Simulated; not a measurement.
# AlGaO+ (quartet): wave-function methods side by side, cc-pVTZ

Aim: climb from Hartree-Fock through coupled cluster for AlGaO+ (quartet) at one geometry and basis, and see what each rung misses.

Program: an electronic-structure code, Gaussian basis. Level of theory: cc-pVTZ, core rule «outside noble gas», up to 20 orbitals frozen. These are calculated values, not measurements.

To be run: UHF; CCSD(T) on ROHF; CCSD(T) on UHF; BCCD(T) on ROHF; CCSDT(Q) on ROHF; CCSDT(Q) on UHF.

10 further runs of the same task are left out: 5 for a known fault of the program, 5 set aside as unsound or not needed.

### Step 1. What is computed

The geometry is a PBE0/def2-TZVP stationary point (not a proven minimum) of the parent state, kept for this charge and spin. No spin-orbit coupling is included. The filled d shell of Ga may be among the frozen orbitals whatever the setting's name suggests; the logs give the count.

3 atoms, charge 1, spin multiplicity 4.

Atoms are counted from 1 here; the program's logs count them from 0.

Bond lengths: Al1–O2 1.696 Å, O2–Ga3 1.801 Å. Angles: Al1–O2–Ga3 180.0°.

Coordinates:

| atom | x (Å) | y (Å) | z (Å) |
| --- | --- | --- | --- |
| Al1 | 0.0000 | 0.0000 | 1.7307 |
| O2 | 0.0000 | 0.0000 | 0.0350 |
| Ga3 | 0.0000 | 0.0000 | -1.7657 |

In the tables R marks a restricted open-shell determinant and U an unrestricted one; energies count from the table's Hartree-Fock row.

### Step 2. UHF

The input, in.yaml:

```yaml
crystal:
  periodic: [false, false, false]
  atoms:
    - {symbol: Al, position_ang: [0.000000, 0.000000, 1.730700]}
    - {symbol: O, position_ang: [0.000000, 0.000000, 0.035000]}
    - {symbol: Ga, position_ang: [0.000000, 0.000000, -1.765700]}
basis:
  gaussian: {orbitals: cc-pVTZ}
total_charge: 1
magnetization: {spin_polarized: true, initial_magnetization: 3}
hamiltonian: {xc: hf}
output: {orbitals: {seedname: orbitals}}
```

Run with:

```sh
> dft run in.yaml --threads 1 --pin off --events-out ev --progress --plain --max-ram 4096MiB --backend cpu
```

What it wrote:

```text
Functional definition: HF
  name "HF"
  cite "Fock, Z. Phys. 61, 126 (1930) doi:10.1007/BF01340294"
  parent pbe
  exchange = exact_x
  correlation = 0
1023 factors; their error is unknown
mean field evaluation 1: about -60933.2158 eV, gradient 6.0e1 eV
mean field evaluation 2: about -60927.6322 eV, gradient 6.8e1 eV
mean field evaluation 4: about -60947.1623 eV, gradient 2.2e0 eV
mean field evaluation 8: about -60947.6750 eV, gradient 4.1e-1 eV
mean field evaluation 16: about -60948.6184 eV, gradient 1.4e-4 eV
mean field evaluation 32: about -60947.5051 eV, gradient 6.0e-2 eV
mean field evaluation 64: about -60948.3058 eV, gradient 9.4e-2 eV
mean field evaluation 96: about -60947.1877 eV, gradient 1.6e0 eV
mean field evaluation 128: about -60946.4988 eV, gradient 2.2e0 eV
mean field evaluation 160: about -60947.6834 eV, gradient 2.8e-1 eV
mean field evaluation 192: about -60946.1369 eV, gradient 1.4e-5 eV
mean field -60948.61844203 eV, -2239.8204152872 hartree, gradient 1.9e-5 eV, S^2 3.755983; 6 other end points of the search recorded, 0 dependent functions left out
reference -60948.61844203 eV, -2239.8204152872 hartree; 27, 24 occupied and 80, 83 virtual orbitals, 1023 factors
Total energy: -60948.61844203 eV, -2239.8204152872 hartree
```

It took 12 s on 1 thread of AMD EPYC 7R13, shared host; peak memory 0.29 GiB.

From the report: ⟨S²⟩ of the determinant 3.756 (pure quartet: 3.75).

### Step 3. CCSD(T) on ROHF

Edit in.yaml of step 2 so:

```diff
@@ -9,4 +9,3 @@
 total_charge: 1
-magnetization: {spin_polarized: true, initial_magnetization: 3}
-hamiltonian: {xc: hf}
-output: {orbitals: {seedname: orbitals}}
+magnetization: {spin_polarized: false, initial_magnetization: 3}
+correlation: {method: ccsd_t, electrons: outside_noble_gas}
```

Run with:

```sh
> dft run in.yaml --threads 2 --pin off --events-out ev --progress --plain --max-ram 24576MiB --backend cuda --devices 0, --max-vram 18GiB
```

What it wrote:

```text
Functional definition: HF
  name "HF"
  cite "Fock, Z. Phys. 61, 126 (1930) doi:10.1007/BF01340294"
  parent pbe
  exchange = exact_x
  correlation = 0
690 factors; integrals over basis functions are off by at most 1.1e-3 eV
mean field evaluation 1: about -60933.9825 eV, gradient 8.1e1 eV
mean field evaluation 2: about -60933.9868 eV, gradient 8.1e1 eV
mean field evaluation 4: about -60945.6053 eV, gradient 2.8e1 eV
mean field evaluation 8: about -60948.5414 eV, gradient 1.4e0 eV
mean field evaluation 16: about -60948.5617 eV, gradient 1.8e-6 eV
mean field evaluation 32: about -60947.3643 eV, gradient 5.8e-3 eV
mean field evaluation 64: about -60947.3216 eV, gradient 1.2e0 eV
mean field evaluation 96: about -60945.7952 eV, gradient 4.5e0 eV
mean field evaluation 128: about -60947.3641 eV, gradient 8.9e-2 eV
mean field evaluation 160: about -60946.7139 eV, gradient 1.3e-2 eV
mean field evaluation 192: about -60946.7139 eV, gradient 4.2e-4 eV
mean field evaluation 224: about -60946.5404 eV, gradient 1.6e-1 eV
mean field evaluation 256: about -60948.0814 eV, gradient 2.7e0 eV
mean field evaluation 288: about -60943.7566 eV, gradient 2.5e0 eV
mean field evaluation 320: about -60946.0840 eV, gradient 1.5e-2 eV
mean field evaluation 352: about -60947.3643 eV, gradient 2.4e-2 eV
mean field evaluation 384: about -60947.1645 eV, gradient 6.7e-4 eV
mean field evaluation 416: about -60943.0146 eV, gradient 1.1e1 eV
mean field evaluation 448: about -60946.5406 eV, gradient 2.1e-2 eV
mean field evaluation 480: about -60944.4028 eV, gradient 2.1e0 eV
mean field evaluation 512: about -60942.6262 eV, gradient 1.4e-3 eV
mean field evaluation 544: about -60943.7543 eV, gradient 3.1e0 eV
mean field evaluation 576: about -60939.7011 eV, gradient 1.9e0 eV
mean field evaluation 608: about -60948.1799 eV, gradient 2.4e0 eV
mean field evaluation 640: about -60948.2355 eV, gradient 1.7e-3 eV
mean field evaluation 672: about -60946.0332 eV, gradient 2.0e0 eV
mean field evaluation 704: about -60947.3643 eV, gradient 7.3e-3 eV
mean field evaluation 736: about -60945.4203 eV, gradient 9.5e0 eV
mean field evaluation 768: about -60946.5360 eV, gradient 4.4e-1 eV
mean field evaluation 800: about -60948.2355 eV, gradient 5.3e-5 eV
mean field -60948.56172935 eV, -2239.8183311348 hartree, gradient 1.8e-6 eV, S^2 3.750000; 10 other end points of the search recorded, 0 dependent functions left out
mean field evaluation 832: about -60946.7103 eV, gradient 3.5e0 eV
mean field evaluation 864: about -60948.6181 eV, gradient 2.7e-1 eV
mean field evaluation 896: about -60945.0177 eV, gradient 5.9e0 eV
mean field evaluation 928: about -60947.5055 eV, gradient 2.1e-4 eV
determinant -60948.56172935 eV, -2239.8183311348 hartree, with singles and doubles -60956.64499234 eV, -2240.1153855706 hartree
determinant -60948.23546002 eV, -2239.8063409581 hartree, with singles and doubles -60956.52499398 eV, -2240.1109757122 hartree
determinant -60948.21516388 eV, -2239.8055950887 hartree, with singles and doubles -60956.61776005 eV, -2240.1143848024 hartree
determinant -60947.36434657 eV, -2239.7743281292 hartree, with singles and doubles -60954.74854514 eV, -2240.0456924215 hartree
determinant -60947.16449220 eV, -2239.7669836164 hartree, with singles and doubles -60954.54399026 eV, -2240.0381751683 hartree
determinant -60946.71385209 eV, -2239.7504228979 hartree, with singles and doubles -60954.21578429 eV, -2240.0261138211 hartree
determinant -60946.54058228 eV, -2239.7440553498 hartree, with singles and doubles -60954.03996540 eV, -2240.0196525961 hartree
determinant -60946.08401140 eV, -2239.7272766795 hartree, with singles and doubles -60954.44681344 eV, -2240.0346039858 hartree
determinant -60948.56172935 eV, -2239.8183311348 hartree, with singles and doubles -60956.63357432 eV, -2240.1149659659 hartree
determinant -60948.23546002 eV, -2239.8063409581 hartree, with singles and doubles -60956.51177087 eV, -2240.1104897717 hartree
determinant -60948.21516388 eV, -2239.8055950887 hartree, with singles and doubles -60956.59738227 eV, -2240.1136359326 hartree
determinant -60948.56172935 eV, -2239.8183311348 hartree, with singles and doubles -60956.65857490 eV, -2240.1158847206 hartree
determinant -60948.23546002 eV, -2239.8063409581 hartree, with singles and doubles -60956.59776967 eV, -2240.1136501694 hartree
determinant -60948.21516388 eV, -2239.8055950887 hartree, with singles and doubles -60956.63907912 eV, -2240.1151682636 hartree
20 core orbitals not correlated, not the lowest: weight in the atoms' cores, before any rotation towards them, 0.818 or more for the frozen orbitals, at most 0.205 for the correlated occupied ones
reference -60948.56172935 eV, -2239.8183311348 hartree; 7, 4 occupied and 80, 83 virtual orbitals, 690 factors
second order -8.02184194 eV of doubles, -0.01819501 eV of singles
cycle   1  -8.09684405 eV  change    1.5e-6 eV  update   1.7e-6
perturbative correction -0.39087073 eV, -0.0143642346 hartree
Total energy: -60957.04944413 eV, -2240.1302488998 hartree
```

Run time: 16 s. Hardware: 1 × H100 (card shared with other runs) with 2 threads of AMD EPYC 7R13, shared host; peak host memory 0.82 GiB.

From the report: correlation -8.4877 eV; T1 0.067; largest double amplitude 0.04.

### Step 4. CCSD(T) on UHF

Edit in.yaml of step 3 so:

```diff
@@ -9,3 +9,3 @@
 total_charge: 1
-magnetization: {spin_polarized: false, initial_magnetization: 3}
+magnetization: {spin_polarized: true, initial_magnetization: 3}
 correlation: {method: ccsd_t, electrons: outside_noble_gas}
```

Same command.

What it wrote:

```text
Functional definition: HF
  name "HF"
  cite "Fock, Z. Phys. 61, 126 (1930) doi:10.1007/BF01340294"
  parent pbe
  exchange = exact_x
  correlation = 0
690 factors; integrals over basis functions are off by at most 1.1e-3 eV
mean field evaluation 1: about -60934.1454 eV, gradient 6.0e1 eV
mean field evaluation 2: about -60934.1499 eV, gradient 6.0e1 eV
mean field evaluation 4: about -60947.5549 eV, gradient 7.0e0 eV
mean field evaluation 8: about -60948.5991 eV, gradient 5.1e-1 eV
mean field evaluation 16: about -60948.6192 eV, gradient 1.4e-6 eV
mean field evaluation 32: about -60947.5055 eV, gradient 3.8e-2 eV
mean field evaluation 64: about -60947.5007 eV, gradient 6.6e-1 eV
mean field evaluation 96: about -60947.2892 eV, gradient 4.0e0 eV
mean field evaluation 128: about -60947.8674 eV, gradient 6.4e0 eV
mean field evaluation 160: about -60943.9684 eV, gradient 3.8e0 eV
mean field evaluation 192: about -60947.5054 eV, gradient 2.6e-2 eV
mean field evaluation 224: about -60947.3003 eV, gradient 3.1e-4 eV
mean field evaluation 256: about -60946.8853 eV, gradient 4.6e-1 eV
mean field evaluation 288: about -60946.7074 eV, gradient 1.3e-1 eV
mean field evaluation 320: about -60948.3061 eV, gradient 4.7e-2 eV
mean field evaluation 352: about -60948.3053 eV, gradient 1.4e-2 eV
mean field evaluation 384: about -60948.6137 eV, gradient 2.6e-1 eV
mean field evaluation 416: about -60948.3051 eV, gradient 1.1e-2 eV
mean field evaluation 448: about -60948.3057 eV, gradient 4.4e-2 eV
mean field evaluation 480: about -60948.3059 eV, gradient 2.6e-2 eV
mean field evaluation 512: about -60944.6892 eV, gradient 1.7e-1 eV
mean field evaluation 544: about -60946.1363 eV, gradient 4.1e-3 eV
mean field evaluation 576: about -60947.5055 eV, gradient 1.8e-3 eV
mean field evaluation 608: about -60947.3003 eV, gradient 6.5e-4 eV
mean field evaluation 640: about -60946.6689 eV, gradient 3.1e0 eV
mean field evaluation 672: about -60946.8857 eV, gradient 2.1e-2 eV
mean field evaluation 704: about -60946.7085 eV, gradient 8.3e-3 eV
mean field evaluation 736: about -60944.6899 eV, gradient 7.3e-4 eV
mean field evaluation 768: about -60940.2785 eV, gradient 1.7e-3 eV
mean field evaluation 800: about -60944.4803 eV, gradient 4.5e0 eV
mean field evaluation 832: about -60940.0320 eV, gradient 7.1e-1 eV
mean field evaluation 864: about -60947.0271 eV, gradient 1.1e1 eV
mean field evaluation 896: about -60946.8800 eV, gradient 4.3e-2 eV
mean field -60948.61917743 eV, -2239.8204423128 hartree, gradient 1.5e-6 eV, S^2 3.755983; 13 other end points of the search recorded, 0 dependent functions left out
determinant -60948.61917743 eV, -2239.8204423128 hartree, with singles and doubles -60956.66270064 eV, -2240.1160363384 hartree
determinant -60947.50694086 eV, -2239.7795683726 hartree, with singles and doubles -60954.81335456 eV, -2240.0480741238 hartree
determinant -60947.50546665 eV, -2239.7795141964 hartree, with singles and doubles -60954.79290480 eV, -2240.0473226089 hartree
determinant -60947.30033544 eV, -2239.7719757633 hartree, with singles and doubles -60954.59439236 eV, -2240.0400274112 hartree
determinant -60946.88575078 eV, -2239.7567400581 hartree, with singles and doubles -60954.28344131 eV, -2240.0286001708 hartree
determinant -60946.70848376 eV, -2239.7502256154 hartree, with singles and doubles -60954.11150143 eV, -2240.0222814970 hartree
determinant -60946.13631460 eV, -2239.7291987865 hartree, with singles and doubles -60954.47130735 eV, -2240.0355041207 hartree
20 core orbitals not correlated, not the lowest: weight in the atoms' cores, before any rotation towards them, 0.795 or more for the frozen orbitals, at most 0.222 for the correlated occupied ones
reference -60948.61917743 eV, -2239.8204423128 hartree; 7, 4 occupied and 80, 83 virtual orbitals, 690 factors
second order -8.02338650 eV of doubles, -0.00000000 eV of singles
cycle   1  -8.01070720 eV  change   -5.9e-1 eV  update   3.2e-2
cycle   2  -8.04427717 eV  change   -3.4e-2 eV  update   1.4e-2
cycle   3  -8.04561174 eV  change   -1.3e-3 eV  update   1.0e-2
cycle   4  -8.05229597 eV  change   -6.7e-3 eV  update   7.4e-3
cycle   5  -8.05713739 eV  change   -4.8e-3 eV  update   5.6e-3
cycle   6  -8.06195902 eV  change   -4.8e-3 eV  update   3.5e-3
cycle   7  -8.06271742 eV  change   -7.6e-4 eV  update   1.7e-3
cycle   8  -8.06386957 eV  change   -1.2e-3 eV  update   7.3e-4
cycle   9  -8.06368844 eV  change    1.8e-4 eV  update   2.8e-4
cycle  10  -8.06374349 eV  change   -5.5e-5 eV  update   1.0e-4
cycle  11  -8.06380424 eV  change   -6.1e-5 eV  update   4.2e-5
cycle  12  -8.06378862 eV  change    1.6e-5 eV  update   1.6e-5
cycle  13  -8.06379851 eV  change   -9.9e-6 eV  update   6.2e-6
perturbative correction -0.38981694 eV, -0.0143255082 hartree
Total energy: -60957.07279288 eV, -2240.1311069502 hartree
```

It took 12 s on 1 × H100 (card shared with other runs) with 2 threads of AMD EPYC 7R13, shared host; peak host memory 0.82 GiB.

From the report: ⟨S²⟩ of the determinant 3.756 (pure quartet: 3.75); correlation -8.4536 eV; T1 0.063; largest double amplitude 0.04.

### Step 5. BCCD(T) on ROHF

Edit in.yaml of step 4 so:

```diff
@@ -9,3 +9,3 @@
 total_charge: 1
-magnetization: {spin_polarized: true, initial_magnetization: 3}
-correlation: {method: ccsd_t, electrons: outside_noble_gas}
+magnetization: {spin_polarized: false, initial_magnetization: 3}
+correlation: {method: bccd_t, electrons: outside_noble_gas}
```

Launched as before.

What it wrote:

```text
Functional definition: HF
  name "HF"
  cite "Fock, Z. Phys. 61, 126 (1930) doi:10.1007/BF01340294"
  parent pbe
  exchange = exact_x
  correlation = 0
690 factors; integrals over basis functions are off by at most 1.1e-3 eV
mean field evaluation 1: about -60933.9825 eV, gradient 8.1e1 eV
mean field evaluation 2: about -60933.9868 eV, gradient 8.1e1 eV
mean field evaluation 4: about -60945.6053 eV, gradient 2.8e1 eV
mean field evaluation 8: about -60948.5414 eV, gradient 1.4e0 eV
mean field evaluation 16: about -60948.5617 eV, gradient 1.8e-6 eV
mean field evaluation 32: about -60947.3643 eV, gradient 5.8e-3 eV
mean field evaluation 64: about -60947.3216 eV, gradient 1.2e0 eV
mean field evaluation 96: about -60945.7952 eV, gradient 4.5e0 eV
mean field evaluation 128: about -60947.3641 eV, gradient 8.9e-2 eV
mean field evaluation 160: about -60946.7139 eV, gradient 1.3e-2 eV
mean field evaluation 192: about -60946.7139 eV, gradient 4.2e-4 eV
mean field evaluation 224: about -60946.5404 eV, gradient 1.6e-1 eV
mean field evaluation 256: about -60948.0814 eV, gradient 2.7e0 eV
mean field evaluation 288: about -60943.7566 eV, gradient 2.5e0 eV
mean field evaluation 320: about -60946.0840 eV, gradient 1.5e-2 eV
mean field evaluation 352: about -60947.3643 eV, gradient 2.4e-2 eV
mean field evaluation 384: about -60947.1645 eV, gradient 6.7e-4 eV
mean field evaluation 416: about -60943.0146 eV, gradient 1.1e1 eV
mean field evaluation 448: about -60946.5406 eV, gradient 2.1e-2 eV
mean field evaluation 480: about -60944.4028 eV, gradient 2.1e0 eV
mean field evaluation 512: about -60942.6262 eV, gradient 1.4e-3 eV
mean field evaluation 544: about -60943.7543 eV, gradient 3.1e0 eV
mean field evaluation 576: about -60939.7011 eV, gradient 1.9e0 eV
mean field evaluation 608: about -60948.1799 eV, gradient 2.4e0 eV
mean field evaluation 640: about -60948.2355 eV, gradient 1.7e-3 eV
mean field evaluation 672: about -60946.0332 eV, gradient 2.0e0 eV
mean field evaluation 704: about -60947.3643 eV, gradient 7.3e-3 eV
mean field evaluation 736: about -60945.4203 eV, gradient 9.5e0 eV
mean field evaluation 768: about -60946.5360 eV, gradient 4.4e-1 eV
mean field evaluation 800: about -60948.2355 eV, gradient 5.3e-5 eV
mean field -60948.56172935 eV, -2239.8183311348 hartree, gradient 1.8e-6 eV, S^2 3.750000; 10 other end points of the search recorded, 0 dependent functions left out
mean field evaluation 832: about -60946.7103 eV, gradient 3.5e0 eV
mean field evaluation 864: about -60948.6181 eV, gradient 2.7e-1 eV
mean field evaluation 896: about -60945.0177 eV, gradient 5.9e0 eV
mean field evaluation 928: about -60947.5055 eV, gradient 2.1e-4 eV
determinant -60948.56172935 eV, -2239.8183311348 hartree, with singles and doubles -60956.64499234 eV, -2240.1153855706 hartree
determinant -60948.23546002 eV, -2239.8063409581 hartree, with singles and doubles -60956.52499398 eV, -2240.1109757122 hartree
determinant -60948.21516388 eV, -2239.8055950887 hartree, with singles and doubles -60956.61776005 eV, -2240.1143848024 hartree
determinant -60947.36434657 eV, -2239.7743281292 hartree, with singles and doubles -60954.74854514 eV, -2240.0456924215 hartree
determinant -60947.16449220 eV, -2239.7669836164 hartree, with singles and doubles -60954.54399026 eV, -2240.0381751683 hartree
determinant -60946.71385209 eV, -2239.7504228979 hartree, with singles and doubles -60954.21578429 eV, -2240.0261138211 hartree
determinant -60946.54058228 eV, -2239.7440553498 hartree, with singles and doubles -60954.03996540 eV, -2240.0196525961 hartree
determinant -60946.08401140 eV, -2239.7272766795 hartree, with singles and doubles -60954.44681344 eV, -2240.0346039858 hartree
determinant -60948.56172935 eV, -2239.8183311348 hartree, with singles and doubles -60956.63357432 eV, -2240.1149659659 hartree
determinant -60948.23546002 eV, -2239.8063409581 hartree, with singles and doubles -60956.51177087 eV, -2240.1104897717 hartree
determinant -60948.21516388 eV, -2239.8055950887 hartree, with singles and doubles -60956.59738227 eV, -2240.1136359326 hartree
determinant -60948.56172935 eV, -2239.8183311348 hartree, with singles and doubles -60956.65857490 eV, -2240.1158847206 hartree
determinant -60948.23546002 eV, -2239.8063409581 hartree, with singles and doubles -60956.59776967 eV, -2240.1136501694 hartree
determinant -60948.21516388 eV, -2239.8055950887 hartree, with singles and doubles -60956.63907912 eV, -2240.1151682636 hartree
20 core orbitals not correlated, not the lowest: weight in the atoms' cores, before any rotation towards them, 0.818 or more for the frozen orbitals, at most 0.205 for the correlated occupied ones
reference -60948.56172935 eV, -2239.8183311348 hartree; 7, 4 occupied and 80, 83 virtual orbitals, 690 factors
second order -8.02184194 eV of doubles, -0.01819501 eV of singles
cycle   1  -8.03877130 eV  change    5.8e-2 eV  update   3.6e-2
cycle   2  -8.07676552 eV  change   -3.8e-2 eV  update   1.1e-2
cycle   3  -8.06723846 eV  change    9.5e-3 eV  update   6.8e-3
cycle   4  -8.06532214 eV  change    1.9e-3 eV  update   4.0e-3
cycle   5  -8.06791080 eV  change   -2.6e-3 eV  update   3.3e-3
cycle   6  -8.06744346 eV  change    4.7e-4 eV  update   2.9e-3
cycle   7  -8.06768235 eV  change   -2.4e-4 eV  update   2.1e-3
cycle   8  -8.06759407 eV  change    8.8e-5 eV  update   1.1e-3
cycle   9  -8.06699963 eV  change    5.9e-4 eV  update   4.3e-4
cycle  10  -8.06701745 eV  change   -1.8e-5 eV  update   2.0e-4
cycle  11  -8.06732839 eV  change   -3.1e-4 eV  update   9.9e-5
cycle  12  -8.06727231 eV  change    5.6e-5 eV  update   4.6e-5
cycle  13  -8.06725992 eV  change    1.2e-5 eV  update   1.9e-5
cycle  14  -8.06726467 eV  change   -4.8e-6 eV  update   9.0e-6
perturbative correction -0.43270590 eV, -0.0159016486 hartree
Total energy: -60957.06169992 eV, -2240.1306992917 hartree
```

It took 11 s on 1 × H100 (card shared with other runs) with 2 threads of AMD EPYC 7R13, shared host; peak host memory 0.83 GiB.

From the report: correlation -8.5000 eV; largest double amplitude 0.04.

(Continued in part 2 of 2.)
